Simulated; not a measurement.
Program: an electronic-structure code.

The input (input.yaml):

```yaml
crystal:
  lattice:
    - [6.306303, -3.729222, 0.0]
    - [6.306303, 3.729222, 0.0]
    - [-0.399248, 0.0, 7.421805]
  atoms:
    - { symbol: K, position: [0.59007435, 0.05174287, 0.60841134] }
    - { symbol: K, position: [0.94482618, 0.34813547, 0.84842636] }
    - { symbol: K, position: [0.31990863, 0.9535302, 0.25364251] }
    - { symbol: K, position: [-0.05528448, 0.71053194, 0.13959617] }
    - { symbol: S, position: [0.15516402, 0.62131838, 0.58758347] }
    - { symbol: S, position: [0.32915472, 0.8138506, 0.82657602] }
    - { symbol: S, position: [0.73419912, 0.42571538, 0.33975713] }
    - { symbol: S, position: [0.56004016, 0.21573338, 0.15696925] }
    - { symbol: O, position: [-0.05207596, 0.73312823, 0.66783026] }
    - { symbol: O, position: [0.25728207, 1.00607759, 0.7392992] }
    - { symbol: O, position: [0.86516268, 0.38145624, 0.17711556] }
    - { symbol: O, position: [0.64664355, 0.04869084, 0.28183255] }
    - { symbol: O, position: [0.34327236, 0.64091729, 0.6788372] }
    - { symbol: O, position: [0.53038476, 0.41492875, 0.26498023] }
    - { symbol: O, position: [0.23813684, 0.39968058, 0.59442394] }
    - { symbol: O, position: [0.54918217, 0.71750672, 0.89992684] }
    - { symbol: O, position: [0.6258053, 0.62226026, 0.42939204] }
    - { symbol: O, position: [0.32797494, 0.26780818, 0.09913413] }
    - { symbol: O, position: [0.15622231, 0.67697569, 0.40105468] }
    - { symbol: O, position: [0.21040201, 0.80499227, -0.01357646] }
    - { symbol: O, position: [0.85016209, 0.24801239, 0.45898501] }
    - { symbol: O, position: [0.68528232, 0.20306219, 1.00198281] }
basis:
  ecutwfc: 420.0
kpoints:
  mp_grid: { grid: [2, 2, 2] }
hamiltonian:
  xc: pbesol
scf:
  occupations: { method: fermi_dirac, width: 0.05 }
  lower_state_search: "off"
  max_iter: 100
md:
  timestep: 50.0
  n_steps: 25
  ensemble: nvt_langevin
  temperature: 1950.0
  initial_velocities: maxwell_boltzmann
  seed: 760497
  friction: 0.02
```

Launched with:

```bash
$ dft run input.yaml --threads 2 --pin off --max-ram 5120MiB --backend cpu --events-out ev --progress --plain --runs-dir out
```

Q: What happens when this is run, and what is wrong with the input?

A: The time step is many times too long. The program accepted the input, but its numbers aren't properties of this system. The run was cut off at its time limit.

```
md step     0: t =     0.00 fs  T =  1861.4 K  F+E_penalty+E_count = -17455.28851097 eV  E_kin = 5.293197 eV  (10 SCF iters)
md step     1: t =    50.00 fs  T = 314885.9 K  F+E_penalty+E_count = -17401.48507041 eV  E_kin = 895.447429 eV  (22 SCF iters)
md step     2: t =   100.00 fs  T = 10943950.5 K  F+E_penalty+E_count = -17291.01285562 eV  E_kin = 31121.530735 eV  (21 SCF iters)
md step     3: t =   150.00 fs  T = 279555450.6 K  F+E_penalty+E_count = -17005.07989411 eV  E_kin = 794977.419552 eV  (22 SCF iters)
md step     4: t =   200.00 fs  T = 170098528.2 K  F+E_penalty+E_count = -17218.24931883 eV  E_kin = 483712.582724 eV  (44 SCF iters)
md step     5: t =   250.00 fs  T = 125260936.3 K  F+E_penalty+E_count = -17084.31415527 eV  E_kin = 356207.026940 eV  (25 SCF iters)
Error: SIGTERM received: cancelled by the caller after 2 completed SCF iterations
```

Time and hardware: the PBEsol dynamics run behind this (22 atoms in its input) was stopped at its time limit after 4 min of wall time on 2 threads of Arm Neoverse V2, with a peak memory of 0.83 GiB. The host was shared with other jobs. The program was a development build.
